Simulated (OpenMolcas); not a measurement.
# Pt⁵⁺ among point charges: CASSCF and CASPT2 levels and susceptibility

How does a field of 6 point charges split the states of Pt⁵⁺, and what χT follows?

Method: state-averaged CASSCF and CASPT2, spin-orbit coupling by RASSI with atomic mean-field integrals. Code: OpenMolcas 26.06.

## Step 1: The atom as given

```
Species                           : Pt⁵⁺ (platinum, Z = 78, 73 electrons)
Basis                             : ANO-RCC-VTZP [8s7p5d3f1g], 84 functions
Scalar Hamiltonian                : DKH2, point nucleus
Inactive shells                   : 1s 2s 2p 3s 3p 3d 4s 4p 4d 4f 5s 5p
Active space                      : 5 electrons in 5 orbitals (5d)
Some configurations of this space : 5d⁵
Orbitals                          : optimised for each spin and parity, averaged over all roots
```

The outer shells:

5d5
```
5d [↑ ][↑ ][↑ ][↑ ][↑ ]
```

The ion sits among 6 point charges of -1 e arranged as a trigonal antiprism (D3d), 2.06 Å from the ion, with a polar angle of 58.6° against the regular 54.74°.

Each step is its own input file, run in one work folder so that later steps find the files of earlier ones. Labels, J, g values, rates, χT and fits are worked out afterwards by a script from the matrices that RASSI stores. The input lists half of the charges; inversion (Group=XYZ) makes the rest.

## Step 2: One- and two-electron integrals

File a.inp:

```
&GATEWAY
Coord
1

Pt 0.0 0.0 0.0
Basis=ANO-RCC-VTZP
Group=XYZ
NoMove
AngMom=0.0 0.0 0.0
AMFI
XField
3 Angstrom 0
0.000000 1.757698 1.074289 -1.000000
1.522211 -0.878849 1.074289 -1.000000
1.522211 0.878849 -1.074289 -1.000000
&SEWARD
```

What it wrote:

```text
Basis set label: PT.ANO-RCC...8S7P5D3F1G.

      Electronic valence basis set:
      ------------------
      Associated Effective Charge  78.000000 au
      Associated Actual Charge     78.000000 au
      Nuclear Model: Point charge

      Shell  nPrim  nBasis  Cartesian Spherical Contaminant
         s      24       8        X
         p      21       7        X
         d      15       5                 X
         f      11       3                 X
         g       4       1                 X
                  Relativistic Douglas-Kroll-Hess integrals:
                    - DKH order of Hamiltonian: 2
                    - DKH order of Properties : 0
                  Atomic mean-field integrals
```

## Step 3: Reference wave functions, sextets of even parity, 1 root

File a.inp:

```
&RASSCF
FileOrb=start.orb
Symmetry=1
Spin=6
nActEl=5 0 0
Inactive=15 19
Ras2=5 0
CIRoot=1 1 1
SDav=1
CIMx=300
Iter=120 100
PrWF=0.3
OrbListing=Nothing
MaxOrb=0
>>> COPY $Project.JobIph JOB001
```

start.orb holds the contracted functions of the basis, ordered by shell, or the orbitals of the step before.

What it wrote, shortened:

```text
[...]
      Number of active orbitals                  5
[...]
      Spin quantum number                      2.5
[...]
      Active orbitals                            5   0
[...]
      Number of CSFs                             1
      Number of root(s) required                 1
[...]
      Convergence after  8 iterations
[...]
      Natural orbitals and occupation numbers for root  1
      sym 1:   1.000000   1.000000   1.000000   1.000000   1.000000
::    RASSCF root number  1 Total energy: -18398.03440663
```

## Step 4: CASSCF: quartets of even parity, 24 roots

File a.inp:

```
&RASSCF
FileOrb=start.orb
Symmetry=1
Spin=4
nActEl=5 0 0
Inactive=15 19
Ras2=5 0
CIRoot=24 24 1
SDav=24
CIMx=300
Iter=120 100
PrWF=0.3
OrbListing=Nothing
MaxOrb=0
>>> COPY $Project.JobIph JOB002
```

What it wrote, shortened:

```text
[...]
      Number of active orbitals                  5
[...]
      Spin quantum number                      1.5
[...]
      Active orbitals                            5   0
[...]
      Number of CSFs                            24
      Number of root(s) required                24
[...]
      Convergence after  7 iterations
[...]
      Natural orbitals and occupation numbers for root  1
      sym 1:   0.632452   0.632457   1.000000   1.367543   1.367548
      Natural orbitals and occupation numbers for root  2
      sym 1:   1.184380   0.817338   1.534670   0.461247   1.002365
      Natural orbitals and occupation numbers for root  3
      sym 1:   1.170872   0.452261   1.013990   0.829128   1.533749
::    RASSCF root number  1 Total energy: -18397.90364994
::    RASSCF root number  2 Total energy: -18397.90353530
::    RASSCF root number  3 Total energy: -18397.90353530
[...]
::    RASSCF root number 21 Total energy: -18397.80618792
::    RASSCF root number 22 Total energy: -18397.80438016
::    RASSCF root number 23 Total energy: -18397.80265405
::    RASSCF root number 24 Total energy: -18397.80265405
```

## Step 5: CASSCF: doublets of even parity, 75 roots

File a.inp:

```
&RASSCF
FileOrb=start.orb
Symmetry=1
Spin=2
nActEl=5 0 0
Inactive=15 19
Ras2=5 0
CIRoot=75 75 1
SDav=75
CIMx=300
Iter=120 100
PrWF=0.3
OrbListing=Nothing
MaxOrb=0
>>> COPY $Project.JobIph JOB003
```

What it wrote, shortened:

```text
[...]
      Number of active orbitals                  5
[...]
      Spin quantum number                      0.5
[...]
      Active orbitals                            5   0
[...]
      Number of CSFs                            75
      Number of root(s) required                75
[...]
      Convergence after  7 iterations
[...]
      Natural orbitals and occupation numbers for root  1
      sym 1:   0.393494   0.393494   1.008116   1.602448   1.602448
      Natural orbitals and occupation numbers for root  2
      sym 1:   1.550644   0.440158   1.578281   0.400653   1.030263
      Natural orbitals and occupation numbers for root  3
      sym 1:   0.418934   0.420735   1.542883   1.032458   1.584990
::    RASSCF root number  1 Total energy: -18397.84651355
::    RASSCF root number  2 Total energy: -18397.84596192
::    RASSCF root number  3 Total energy: -18397.84596192
[...]
::    RASSCF root number 27 Total energy: -18397.79687842
::    RASSCF root number 28 Total energy: -18397.79626753
::    RASSCF root number 29 Total energy: -18397.79383233
::    RASSCF root number 30 Total energy: -18397.79383233
```

## Step 6: State interaction with spin-orbit coupling

File a.inp:

```
&RASSI
NrOfJobIphs=3 1 24 75
1
1 2 3 4 5 6 7 8 9 10 11 12 13 14 15 16 17 18 19 20 21 22 23 24
1 2 3 4 5 6 7 8 9 10 11 12 13 14 15 16 17 18 19 20 21 22 23 24 25 26 27
28 29 30 31 32 33 34 35 36 37 38 39 40 41 42 43 44 45 46 47 48 49 50 51
52 53 54 55 56 57 58 59 60 61 62 63 64 65 66 67 68 69 70 71 72 73 74 75
IphNames
JOB001
JOB002
JOB003
EJob
SpinOrbit
DIPRint=1.0
SOCoupling=1000.0
Subsets=2
Property=9
'ANGMOM' 1 'ANGMOM' 2 'ANGMOM' 3 'MLTPL  1' 1 'MLTPL  1' 2 'MLTPL  1' 3
'AMFI' 1 'AMFI' 2 'AMFI' 3
SOProperty=3
'ANGMOM' 1 'ANGMOM' 2 'ANGMOM' 3
```

What it wrote:

```text
SPIN-FREE ENERGIES:
  (Shifted by EMIN (a.u.) =     -18398.0344066312)

 SF State       Relative EMIN(au)   Rel lowest level(eV)    D:o, cm**(-1)      L_eff

     1             0.0000000000        0.0000000000              0.0000         0.0
     2             0.1307566918        3.5580708439          28697.7767         3.6
     3             0.1308713294        3.5611902941          28722.9368         3.7
     4             0.1308713307        3.5611903285          28722.9371         3.7
     5             0.1349339112        3.6717387762          29614.5704         4.0
     6             0.1349339112        3.6717387762          29614.5704         4.0
     7             0.1364708233        3.7135602832          29951.8836         4.0
     8             0.1368651458        3.7242903457          30038.4274         4.0
     9             0.1368651463        3.7242903602          30038.4275         4.0
    10             0.1370227562        3.7285791427          30073.0189         4.0
    11             0.1621152637        4.4113810575          35580.1877         1.9
    12             0.1621152637        4.4113810575          35580.1877         1.9
    13             0.1645311812        4.4771215212          36110.4203         2.0
    14             0.1661562104        4.5213408195          36467.0730         1.8
    15             0.1661697199        4.5217084316          36470.0380         2.1
    16             0.1661697208        4.5217084538          36470.0382         2.1
    17             0.1716166874        4.6699279665          37665.5092         1.8
    18             0.1716166880        4.6699279828          37665.5093         1.8
    26             0.1878930828        5.1128312493          41237.7651         5.6
    27             0.1884447114        5.1278418277          41358.8336         5.7
    28             0.1884447119        5.1278418407          41358.8337         5.7
    29             0.1917421947        5.2175709196          42082.5475         5.8
    30             0.1926242601        5.2415731411          42276.1385         5.9
    31             0.1926242607        5.2415731578          42276.1386         5.9
    32             0.1931035367        5.2546149235          42381.3275         5.8
    33             0.1940897191        5.2814503136          42597.7696         5.8
    34             0.1940897199        5.2814503338          42597.7697         5.8
    35             0.1949411601        5.3046192039          42784.6393         5.9
    36             0.1955287101        5.3206072518          42913.5916         6.0
    37             0.1955287101        5.3206072518          42913.5916         6.0
    38             0.1966695013        5.3516497638          43163.9663         6.0
    39             0.2136016256        5.8123963380          46880.1380         3.2
    40             0.2139311715        5.8213637383          46952.4650         3.2
    41             0.2139311732        5.8213637830          46952.4654         3.2
    42             0.2203614204        5.9963397250          48363.7415         2.7
    43             0.2203614204        5.9963397250          48363.7415         2.7
    44             0.2260637309        6.1515074974          49615.2540         3.4
    19             0.2269083737        6.1744913981          49800.6317         3.0
    45             0.2273610613        6.1868096571          49899.9851         3.3
    46             0.2273610620        6.1868096742          49899.9853         3.3
Eigenvalues of complex Hamiltonian:
   -----------------------------------
  (Shifted by EMIN (a.u.) =     -18398.0344066312)

 SO State       Relative EMIN(au)   Rel lowest level(eV)    D:o, cm**(-1)     J-value

     1            -0.0237008769        0.0000000000              0.0000         2.4
     2            -0.0237008769        0.0000000000              0.0000         2.4
     3            -0.0233181293        0.0104150930             84.0034         2.1
     4            -0.0233181293        0.0104150930             84.0034         2.1
     5            -0.0229522048        0.0203724047            164.3145         1.2
     6            -0.0229522048        0.0203724047            164.3145         1.2
     7             0.0698652930        2.5460651885          20535.4006         2.3
     8             0.0698652930        2.5460651885          20535.4006         2.3
     9             0.0791568954        2.7989025705          22574.6717         2.2
    10             0.0791568954        2.7989025705          22574.6717         2.2
    11             0.0823815329        2.8866494261          23282.3978         1.6
    12             0.0823815329        2.8866494261          23282.3978         1.6
    13             0.1037610220        3.4684149607          27974.6533         3.2
    14             0.1037610220        3.4684149607          27974.6533         3.2
    15             0.1051998493        3.5075674466          28290.4394         3.2
    16             0.1051998493        3.5075674466          28290.4394         3.2
    17             0.1067240798        3.5490438710          28624.9693         3.1
    18             0.1067240798        3.5490438710          28624.9693         3.1
    19             0.1080493063        3.5851051214          28915.8229         2.6
    20             0.1080493063        3.5851051214          28915.8229         2.6
    21             0.1088641904        3.6072792472          29094.6693         3.1
    22             0.1088641904        3.6072792472          29094.6693         3.1
    23             0.1089147992        3.6086563848          29105.7766         2.4
    24             0.1089147992        3.6086563848          29105.7766         2.4
    25             0.1126811628        3.7111443584          29932.3979         4.2
    26             0.1126811628        3.7111443584          29932.3979         4.2
    27             0.1135428234        3.7345913380          30121.5105         3.6
    28             0.1135428234        3.7345913380          30121.5105         3.6
    29             0.1137135901        3.7392381368          30158.9895         3.3
    30             0.1137135901        3.7392381368          30158.9895         3.3
    31             0.1154654268        3.7869080424          30543.4732         4.5
    32             0.1154654268        3.7869080424          30543.4732         4.5
    33             0.1163751456        3.8116627503          30743.1334         4.3
    34             0.1163751456        3.8116627503          30743.1334         4.3
    35             0.1167133174        3.8208648756          30817.3535         3.6
    36             0.1167133174        3.8208648756          30817.3535         3.6
    37             0.1186221195        3.8728060255          31236.2872         3.8
    38             0.1186221195        3.8728060255          31236.2872         3.8
    39             0.1205178131        3.9243904755          31652.3438         3.6
    40             0.1205178131        3.9243904755          31652.3438         3.6
    41             0.1209885461        3.9371997731          31755.6578         3.7
Weights of the five most important spin-orbit-free states for each spin-orbit state.

 SO State  Total energy (au)           Spin-free states, spin, and weights
 -------------------------------------------------------------------------------------------------------
    1        -0.023701       1 2.5  0.8415   14 1.5  0.0575   11 1.5  0.0206   12 1.5  0.0206    2 1.5  0.0193
    2        -0.023701       1 2.5  0.8415   14 1.5  0.0575   11 1.5  0.0206   12 1.5  0.0206    2 1.5  0.0193
    3        -0.023318       1 2.5  0.8491   14 1.5  0.0403   12 1.5  0.0199   11 1.5  0.0199    2 1.5  0.0127
    4        -0.023318       1 2.5  0.8491   14 1.5  0.0403   12 1.5  0.0199   11 1.5  0.0199    2 1.5  0.0127
    5        -0.022952       1 2.5  0.8541   18 1.5  0.0281   17 1.5  0.0281   11 1.5  0.0209   12 1.5  0.0209
    6        -0.022952       1 2.5  0.8541   18 1.5  0.0281   17 1.5  0.0281   11 1.5  0.0209   12 1.5  0.0209
    7         0.069865      39 0.5  0.0723    3 1.5  0.0700    4 1.5  0.0700    1 2.5  0.0662   41 0.5  0.0662
    8         0.069865      39 0.5  0.0723    3 1.5  0.0700    4 1.5  0.0700    1 2.5  0.0662   41 0.5  0.0662
    9         0.079157       2 1.5  0.1123   10 1.5  0.0729   13 1.5  0.0678    1 2.5  0.0547   42 0.5  0.0520
   10         0.079157       2 1.5  0.1123   10 1.5  0.0729   13 1.5  0.0678    1 2.5  0.0547   42 0.5  0.0520
   11         0.082382       3 1.5  0.0665    4 1.5  0.0665   44 0.5  0.0579    1 2.5  0.0475    5 1.5  0.0446
   12         0.082382       3 1.5  0.0665    4 1.5  0.0665   44 0.5  0.0579    1 2.5  0.0475    5 1.5  0.0446
```

These steps: 30 s of run time, 1 thread, shared host.

Spin-free states, with their symmetry labels:

```tsv
state	degeneracy	E (cm-1)	free-ion L (%)
6A1	1	0	S (100)
4A2	1	28698	G (83)
4E	2	28723	G (83)
4E	2	29615	G (98)
4A1	1	29952	G (99)
4E	2	30038	G (100)
4A1	1	30073	G (100)
4E	2	35580	P (48)
4A1	1	36110	D (97)
4A2	1	36467	P (83)
4E	2	36470	D (94)
4E	2	37666	D (60)
2A1	1	41238	I (79)
2E	2	41359	I (80)
2A2	1	42083	I (89)
2E	2	42276	I (91)
2A2	1	42381	I (91)
2E	2	42598	I (93)
2A1	1	42785	I (95)
2E	2	42914	I (98)
2A1	1	43164	I (100)
2A1	1	46880	D (55)
2E	2	46952	D (57)
2E	2	48364	D (81)
```

With spin-orbit coupling:

```
E (cm-1)  Degeneracy  Label  2S+1               g
     0.0           2   E1/2     6  1.52 5.58 5.58
    84.0           2   E3/2     6  0.00 0.00 5.80
   164.3           2   E1/2     6  0.21 0.21 9.27
   20535           2   E1/2     4  0.36 2.65 2.65
   22575           2   E3/2     4  0.00 0.00 2.79
   23282           2   E1/2     4  0.34 0.34 3.82
   27975           2   E1/2     4  0.70 4.01 4.01
   28290           2   E3/2     4  0.00 0.00 3.02
   28625           2   E1/2     4  1.88 1.88 3.81
   28916           2   E1/2     4  1.85 1.85 3.80
   29095           2   E3/2     4  0.00 0.00 5.63
   29106           2   E1/2     4  1.34 1.34 4.43
   29932           2   E1/2     4  1.07 1.07 2.05
   30122           2   E3/2     4  0.00 0.00 3.05
   30159           2   E1/2     4  0.76 0.76 6.55
   30543           2   E1/2     4  3.48 4.39 4.39
   30743           2   E3/2     4  0.00 0.00 0.87
   30817           2   E1/2     4  0.23 0.23 1.94
   31236           2   E1/2     4  0.92 0.92 2.07
   31652           2   E1/2     4  2.31 2.70 2.70
   31756           2   E3/2     4  0.00 0.00 4.32
   31977           2   E1/2     4  0.56 0.56 4.21
   32318           2   E1/2     4  0.98 1.49 1.49
   32366           2   E3/2     4  0.00 0.00 3.93
```

The table of states holds 24 of 67 computed; the rest, higher up, is left out. Principal g values are given for doublets only; a zero marks a field direction without first-order Zeeman splitting.

Powder χT (cm³ K/mol): 2.09 at 2 K, 2.18 at 5 K, 2.34 at 10 K, 2.66 at 20 K, 3.37 at 50 K, 3.81 at 100 K, 3.95 at 150 K, 4.01 at 200 K, 4.04 at 250 K, 4.05 at 300 K.

[end of part 1 of 2]

Of two timed runs behind this, the shorter needed 19 s of wall time and the longer 30 s, on one thread (processor not recorded).
